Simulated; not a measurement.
# Si on a Ti(101) slab cut from the P6/mmm phase: a probe moved over the surface at fixed height, part 3 of 4

How does the energy of Si on a Ti(101) slab cut from the P6/mmm phase (9 atoms of substrate and one adsorbate in a 1 × 1 cell) change over two coordinates at once? A grid of runs gives the map.

DFT PBE+D3(BJ), scalar-relativistic, plane waves, PAW. Earlier steps stand in the parts before.

## 9. The run at (3/4, 2/4) of the map's two axes

input.yaml

```yaml
crystal:
  lattice:
    - [4.4945043382, 0.0, 0.0]
    - [-2.2472521691, 4.7862921018, 0.0]
    - [0.0, 0.0, 22.4132660637]
  atoms:
    - { symbol: Ti, position: [0.5255594, 0.0511188, 0.1784657349] }
    - { symbol: Ti, position: [0.83067128, 0.66134256, 0.1953093904] }
    - { symbol: Ti, position: [0.13578316, 0.27156632, 0.2121530459] }
    - { symbol: Ti, position: [0.35623068, 0.71246136, 0.2795276677] }
    - { symbol: Ti, position: [0.6645445056, 0.3290253357, 0.2959575213] }
    - { symbol: Ti, position: [0.9709277949, 0.9415834331, 0.3131009545] }
    - { symbol: Ti, position: [0.191859366, 0.3842771862, 0.3807438705] }
    - { symbol: Ti, position: [0.5022405383, 0.0046866772, 0.3942145273] }
    - { symbol: Ti, position: [0.8055868414, 0.6113259178, 0.4155247181] }
    - { symbol: Si, position: [1.5555868414, 1.1113259178, 0.5270658025] }
basis:
  ecutwfc: 420
kpoints:
  mp_grid: { grid: [7, 6, 1] }
hamiltonian:
  xc: pbe
  pseudopotentials: { kind: paw, paw: { folder: soft_1 } }
  dispersion: d3bj
scf:
  occupations: { method: gaussian, width: 0.1 }
output:
  forces: true
  eigenvalues: true
efield:
  axis: 3
  dipole_correction: true
  ramp_width: 0.04
```

Run with:

```console
dft run input.yaml --threads 2 --pin off --max-ram 6144MiB --backend cpu --events-out ev --progress --plain --runs-dir out
```

Log:

```text
Warning: RAYON_NUM_THREADS=2 ignored (pool sized by the plan → 2); use --threads N
Engine: dft, x86_64-unknown-linux-gnu
Pseudopotentials: kind: paw
Pseudopotential: Ti, paw, valence charge 12, recommended cutoff 420 eV (normal), <dir>
Pseudopotential: Si, paw, valence charge 4, recommended cutoff 420 eV (normal), <dir>
Functional definition: PBE
  parameter kappa = 0.804
  parameter beta = 0.06672455060314922
  exchange = pbe_x(kappa = kappa, mu = beta*pi^2/3)
  correlation = pbe_c(beta = beta)
Crystal: 10 atoms, lattice volume = 482.154 Å³
Basis set: ecut = 420 eV, 9439 PW (Γ), exchange–correlation on 64×72×300 points (8 copies of the dense FFT grid, shifted against one another)
Bands: 68, of which v1, the nominal top of the filled ones, is band 56 counted from 1 (55 counted from 0)
Symmetry: 1 space group operations
Space group: P1 (ITA 1), of the structure as read, at distance tolerance 7.8e-5 Å
k-points: 22 of 42 (time reversal used)
Non-local potential: Ti, projectors of the file, l = 0: 3, l = 1: 2, l = 2: 3, l = 3: 1
Non-local potential: Si, projectors of the file, l = 0: 2, l = 1: 2, l = 2: 1
PAW form: soft (Blöchl's): semilocal exchange-correlation on the pseudo side does not see the compensation charge
PAW one-centre angular grid: Ti, 590 points (default); XC on 64 Gauss nodes
PAW one-centre angular grid: Si, 110 points (default); XC on 64 Gauss nodes
Initial density: superposition of atomic densities (neutral atoms: chi_scale 0, normalization atom)
Initial wavefunctions: pseudopotential atomic-orbital guess
Functional: x = pbe(κ = 0.804, μ = 0.2195149727645171), c = pbe(β = 0.06672455060314922)
SCF iter   1: F=—  HF=-23142.998107 eV  |F-HF|=—  |Δ(HF+E_count)|=         —  Δρ=6.04e-2  dr2=2.24e2  ethr=3.10e-3  p=-0.000 e·Å  D=-1.22e-8 V/Å  ΔV_dip=0.00 eV  dr2_dipole=1.61e1  V_vac-E_F(+/−)=8.04/8.04 eV  ⟨swp⟩=10.9  Hψ=7857  notcnv=0
efield: sawtooth ramp at fractional position 0.8328 (placed from the atoms, in the widest stretch of the axis that holds none; the zero of the levels goes with the place), width 0.0400; the density the first Hamiltonian is built on has a dipole p = -0.000 e·Å; the dipole correction subtracts the counter field D = -1.22e-8 V/Å, which shifts the + side's vacuum level by +0.00 eV against the − side's; the planar-averaged density in the ramp window peaks in size at 5.6e-7 e/Å³
preconditioner: auto → LDOS  [metal: Δε(μ)=0.010 eV  Ē_g=2.850 eV  σ=0.100 eV  W_gap=0.05  n_scr=84 (ndim 8)  ℏωp=10.7 eV  f_vac=0.514  D(μ)=15.36/eV (n_scr^D=98)  β→1.0]
SCF iter   2: F=—  HF=-23154.028980 eV  |F-HF|=—  |Δ(HF+E_count)|=    1.10e1  Δρ=6.78e-2  dr2=6.96e2  ethr=3.10e-3  p=0.482 e·Å  D=1.81e-1 V/Å  ΔV_dip=-4.05 eV  dr2_dipole=3.37e2  V_vac-E_F(+/−)=-1.98/2.07 eV  ⟨swp⟩=18.7  Hψ=15204  notcnv=0  defer=67  recentre
SCF iter   3: F=—  HF=-23131.940977 eV  |F-HF|=—  |Δ(HF+E_count)|=    2.21e1  Δρ=2.53e-2  dr2=3.68e1  ethr=3.10e-3  p=0.095 e·Å  D=3.56e-2 V/Å  ΔV_dip=-0.80 eV  dr2_dipole=3.42e-1  V_vac-E_F(+/−)=5.86/6.64 eV  ⟨swp⟩=15.8  Hψ=9546  notcnv=0  defer=58
SCF iter   4: F=—  HF=-23130.284989 eV  |F-HF|=—  |Δ(HF+E_count)|=    1.66e0  Δρ=1.47e-2  dr2=5.19e0  ethr=3.10e-3  p=-0.401 e·Å  D=-1.50e-1 V/Å  ΔV_dip=3.37 eV  dr2_dipole=6.42e-1  V_vac-E_F(+/−)=7.87/4.54 eV  ⟨swp⟩=9.1  Hψ=4181  notcnv=0  defer=55
SCF iter   5: F=—  HF=-23129.966032 eV  |F-HF|=—  |Δ(HF+E_count)|=   3.19e-1  Δρ=6.61e-3  dr2=1.55e0  ethr=3.10e-3  p=0.011 e·Å  D=4.13e-3 V/Å  ΔV_dip=-0.09 eV  dr2_dipole=6.87e-1  V_vac-E_F(+/−)=4.48/4.56 eV  ⟨swp⟩=2.2  Hψ=2043  notcnv=0  defer=40
SCF iter   6: F=—  HF=-23130.029622 eV  |F-HF|=—  |Δ(HF+E_count)|=   6.36e-2  Δρ=2.59e-3  dr2=1.61e-1  ethr=1.38e-3  p=0.294 e·Å  D=1.10e-1 V/Å  ΔV_dip=-2.47 eV  dr2_dipole=9.49e-2  V_vac-E_F(+/−)=1.73/4.15 eV  ⟨swp⟩=4.3  Hψ=2253  notcnv=0  defer=48
SCF iter   7: F=—  HF=-23129.951054 eV  |F-HF|=—  |Δ(HF+E_count)|=   7.86e-2  Δρ=1.39e-3  dr2=6.64e-2  ethr=1.44e-4  p=0.150 e·Å  D=5.64e-2 V/Å  ΔV_dip=-1.26 eV  dr2_dipole=1.08e-2  V_vac-E_F(+/−)=2.92/4.16 eV  ⟨swp⟩=2.5  Hψ=2386  notcnv=0  defer=41
SCF iter   8: F=—  HF=-23129.912343 eV  |F-HF|=—  |Δ(HF+E_count)|=   3.87e-2  Δρ=1.28e-3  dr2=2.00e-2  ethr=5.93e-5  p=-0.092 e·Å  D=-3.45e-2 V/Å  ΔV_dip=0.77 eV  dr2_dipole=5.25e-4  V_vac-E_F(+/−)=4.92/4.15 eV  ⟨swp⟩=2.5  Hψ=2041  notcnv=0  defer=42
SCF iter   9: F=—  HF=-23129.911973 eV  |F-HF|=—  |Δ(HF+E_count)|=   3.70e-4  Δρ=6.54e-4  dr2=7.11e-3  ethr=1.79e-5  p=-0.104 e·Å  D=-3.90e-2 V/Å  ΔV_dip=0.87 eV  dr2_dipole=2.39e-4  V_vac-E_F(+/−)=4.98/4.12 eV  ⟨swp⟩=2.1  Hψ=1837  notcnv=0  defer=40
SCF iter  10: F=—  HF=-23129.912105 eV  |F-HF|=—  |Δ(HF+E_count)|=   1.33e-4  Δρ=1.43e-4  dr2=3.72e-4  ethr=6.35e-6  p=-0.082 e·Å  D=-3.07e-2 V/Å  ΔV_dip=0.69 eV  dr2_dipole=7.98e-5  V_vac-E_F(+/−)=4.77/4.08 eV  ⟨swp⟩=2.0  Hψ=1908  notcnv=0  defer=39
SCF iter  11: F=—  HF=-23129.912187 eV  |F-HF|=—  |Δ(HF+E_count)|=   8.17e-5  Δρ=6.89e-5  dr2=4.78e-5  ethr=3.32e-7  p=-0.082 e·Å  D=-3.08e-2 V/Å  ΔV_dip=0.69 eV  dr2_dipole=5.14e-7  V_vac-E_F(+/−)=4.76/4.07 eV  ⟨swp⟩=2.7  Hψ=1982  notcnv=0  defer=39
SCF iter  12: F=—  HF=-23129.912318 eV  |F-HF|=—  |Δ(HF+E_count)|=   1.31e-4  Δρ=2.97e-5  dr2=1.36e-5  ethr=4.27e-8  p=-0.082 e·Å  D=-3.09e-2 V/Å  ΔV_dip=0.69 eV  dr2_dipole=1.01e-6  V_vac-E_F(+/−)=4.75/4.06 eV  ⟨swp⟩=2.6  Hψ=1969  notcnv=0  defer=39
SCF iter  13: F=—  HF=-23129.912318 eV  |F-HF|=—  |Δ(HF+E_count)|=   7.74e-7  Δρ=8.30e-6  dr2=9.09e-7  ethr=1.21e-8  p=-0.083 e·Å  D=-3.11e-2 V/Å  ΔV_dip=0.70 eV  dr2_dipole=9.50e-8  V_vac-E_F(+/−)=4.75/4.06 eV  ⟨swp⟩=2.0  Hψ=1827  notcnv=0  defer=39
SCF iter  14: F=—  HF=-23129.912319 eV  |F-HF|=—  |Δ(HF+E_count)|=   4.00e-7  Δρ=4.23e-6  dr2=2.08e-7  ethr=8.12e-10  p=-0.083 e·Å  D=-3.11e-2 V/Å  ΔV_dip=0.70 eV  dr2_dipole=6.12e-9  V_vac-E_F(+/−)=4.75/4.06 eV  ⟨swp⟩=3.1  Hψ=2027  notcnv=0  defer=39
SCF iter  15: F=-23129.912319 eV  HF=-23129.912319 eV  |F-HF|=2.05e-9  |Δ(HF+E_count)|=   7.04e-8  Δρ=2.02e-6  dr2=3.66e-8  ethr=8.93e-11  p=-0.083 e·Å  D=-3.11e-2 V/Å  ΔV_dip=0.70 eV  dr2_dipole=5.13e-12  V_vac-E_F(+/−)=4.75/4.06 eV  ⟨swp⟩=26.5  Hψ=9947  notcnv=0
SCF 1 converged in 15 iterations: F = -23129.912319 eV  dr2 = 3.66e-8
SCF converged after 15 iterations
Free energy (F): -23129.912319 eV
Harris-Foulkes:  -23129.912319 eV  (|F-HF|=2.05e-9)
Internal energy: -23129.837311 eV  (E = F + TS)
E sigma→0 (E₀):  -23129.874815 eV
Entropy (-TS):   -0.075008 eV (-7.501 meV/atom)
Fermi energy:    1.836222 eV
Dipole field:    D = -0.031112 V/Å  (p = -0.082899 e·Å, saw-weighted, corrected)
Work function:   Φ+ = 4.7544 eV   Φ− = 4.0571 eV
Levels:          The Fermi level and band energies are counted from a zero that moves with the ramp; work functions are not
--- Per-component energies (eV) ---
  E_band       = -2655.437975
  E_kinetic    = 2565.288115
  E_local      = -98892.483697  (includes V_loc(G=0)·N_el)
  E_nonlocal   = 571.426325
  E_hartree    = 48010.337455
  E_xc         = -1094.145790
  E_vxc        = -1346.163527  (∫ρ·V_xc dr)
  E_paw        = -9892.756594  (= ΣΔE_a)
  E_vpaw       = -1570.405564  (= ΣTr[D̂ρ^β])
  E_aug_tail   = -0.000680  (compensation charges beyond the density's cutoff)
  E_efield     = 0.001290  (sawtooth field / dipole correction)
  E_vefield    = -3.777944  (∫n·V_field dr)
  E_ewald      = 35606.685075
  E_disp       = -4.188809  (pairwise vdW)
  E_smearing   = -0.075008  (= −TS)
  E_closure    = 0.000000  (closes the sum)
  Σ components = -23129.912319   (vs F -23129.912319, Δ=0.00e0)
--- Forces (eV/Å), atoms counted from 1 ---
  atom   1  Ti    -0.00069269    -0.03034775    -0.08097636
  atom   2  Ti    -0.00127455    -0.25891079     0.35912541
  atom   3  Ti    -0.00013985     0.10007576    -0.15196512
  atom   4  Ti     0.00556582     0.23255240    -0.19629570
  atom   5  Ti    -0.00436538     0.08993563    -0.06557462
  atom   6  Ti     0.00045894    -0.18875776    -0.08259912
  atom   7  Ti     0.00492270    -0.24473114     0.76547802
  atom   8  Ti    -0.00297867     0.05376552     1.18643389
  atom   9  Ti    -0.00361162     0.13237967     0.52225087
  atom  10  Si     0.00211428     0.11402632    -2.25592695
  max |Σ_I F_I| component: 4.97e-5 eV/Å
--- Band table (eV; the first three rows and the last of 22) ---
  k-point 0: bands = ["-55.0062", "-54.9970", "-54.9000", "-54.8591", "-54.7457", "-54.6652", "-54.6017", "-54.5183", "-54.4762", "-31.4309", "-31.4269", "-31.3937", "-31.3799", "-31.3747", "-31.3340", "-31.3191", "-31.3162", "-31.2506", "-31.2246", "-31.1853", "-31.1212", "-31.1081", "-31.0853", "-31.0675", "-31.0374", "-30.9562", "-30.9521", "-30.9011", "-30.8664", "-30.7419", "-30.6884", "-30.6702", "-30.6457", "-30.5799", "-30.5465", "-30.5201", "-4.7643", "-3.6073", "-2.0757", "-0.8164", "-0.1771", "0.2070", "0.2564", "0.5009", "0.6070", "0.6446", "0.6473", "0.8286", "0.9731", "1.0520", "1.1454", "1.2263", "1.3198", "1.7680", "1.7749", "1.9539", "2.0269", "2.1745", "2.2340", "2.3459", "2.3971", "2.6619", "2.7574", "2.8796", "2.9567", "3.0311", "3.1287", "3.1662"]
  k-point 1: bands = ["-55.0039", "-54.9943", "-54.9025", "-54.8601", "-54.7439", "-54.6653", "-54.6040", "-54.5275", "-54.4682", "-31.4570", "-31.4239", "-31.4138", "-31.3862", "-31.3728", "-31.3214", "-31.2980", "-31.2807", "-31.2318", "-31.2256", "-31.1869", "-31.1206", "-31.1160", "-31.0813", "-31.0508", "-31.0120", "-30.9988", "-30.9539", "-30.9163", "-30.8551", "-30.7387", "-30.6932", "-30.6761", "-30.6553", "-30.5830", "-30.5499", "-30.5261", "-4.7091", "-3.4049", "-1.8956", "-0.6793", "-0.3569", "0.0565", "0.1477", "0.3591", "0.4431", "0.5839", "0.5845", "0.7836", "0.8885", "1.0521", "1.0527", "1.1202", "1.2771", "1.6780", "1.7526", "1.8133", "1.8889", "2.1859", "2.3068", "2.3956", "2.5385", "2.5864", "2.8122", "2.9253", "2.9623", "3.0325", "3.1115", "3.2493"]
  k-point 2: bands = ["-54.9993", "-54.9882", "-54.9079", "-54.8623", "-54.7399", "-54.6653", "-54.6096", "-54.5404", "-54.4572", "-31.4965", "-31.4485", "-31.4157", "-31.3870", "-31.3504", "-31.2895", "-31.2719", "-31.2566", "-31.2064", "-31.1963", "-31.1783", "-31.1244", "-31.1069", "-31.0976", "-31.0487", "-31.0257", "-30.9925", "-30.9755", "-30.9314", "-30.8340", "-30.7463", "-30.7034", "-30.6943", "-30.6667", "-30.5896", "-30.5546", "-30.5390", "-4.5967", "-2.8210", "-1.3943", "-1.0051", "-0.3683", "-0.2856", "-0.0049", "0.0558", "0.1853", "0.4534", "0.4781", "0.5339", "0.7310", "0.8003", "0.9498", "1.1329", "1.2325", "1.5012", "1.6549", "1.6732", "1.9458", "1.9992", "2.3914", "2.4405", "2.6093", "2.6557", "2.8464", "2.9941", "2.9985", "3.0238", "3.0769", "3.3139"]
  k-point 21: bands = ["-54.9873", "-54.9848", "-54.8966", "-54.8595", "-54.7349", "-54.6835", "-54.5867", "-54.5286", "-54.5102", "-31.5041", "-31.4558", "-31.4332", "-31.4040", "-31.3773", "-31.3634", "-31.3488", "-31.2451", "-31.2280", "-31.1874", "-31.1560", "-31.0986", "-31.0625", "-31.0521", "-31.0096", "-30.9799", "-30.9323", "-30.8963", "-30.8641", "-30.8205", "-30.7986", "-30.7579", "-30.7368", "-30.6962", "-30.6845", "-30.5430", "-30.4921", "-4.3890", "-2.1795", "-0.9340", "-0.6887", "-0.4649", "-0.4349", "0.0569", "0.1743", "0.4094", "0.5542", "0.6800", "0.9352", "1.0110", "1.1074", "1.1576", "1.2767", "1.3945", "1.5176", "1.6487", "1.7850", "1.9185", "1.9840", "2.1047", "2.1939", "2.3764", "2.4271", "2.4867", "2.6008", "2.6602", "2.7390", "2.9590", "3.0518"]
```

Wall time 40 s (2 threads of Intel Xeon 6975P-C (Granite Rapids), shared host); peak memory 0.99 GiB.

Read from this run: work function 4.75 eV (top face), 4.06 eV (bottom face); dipole along +c -0.083 e·Å per cell.

(Part 3 of 4 ends here.)
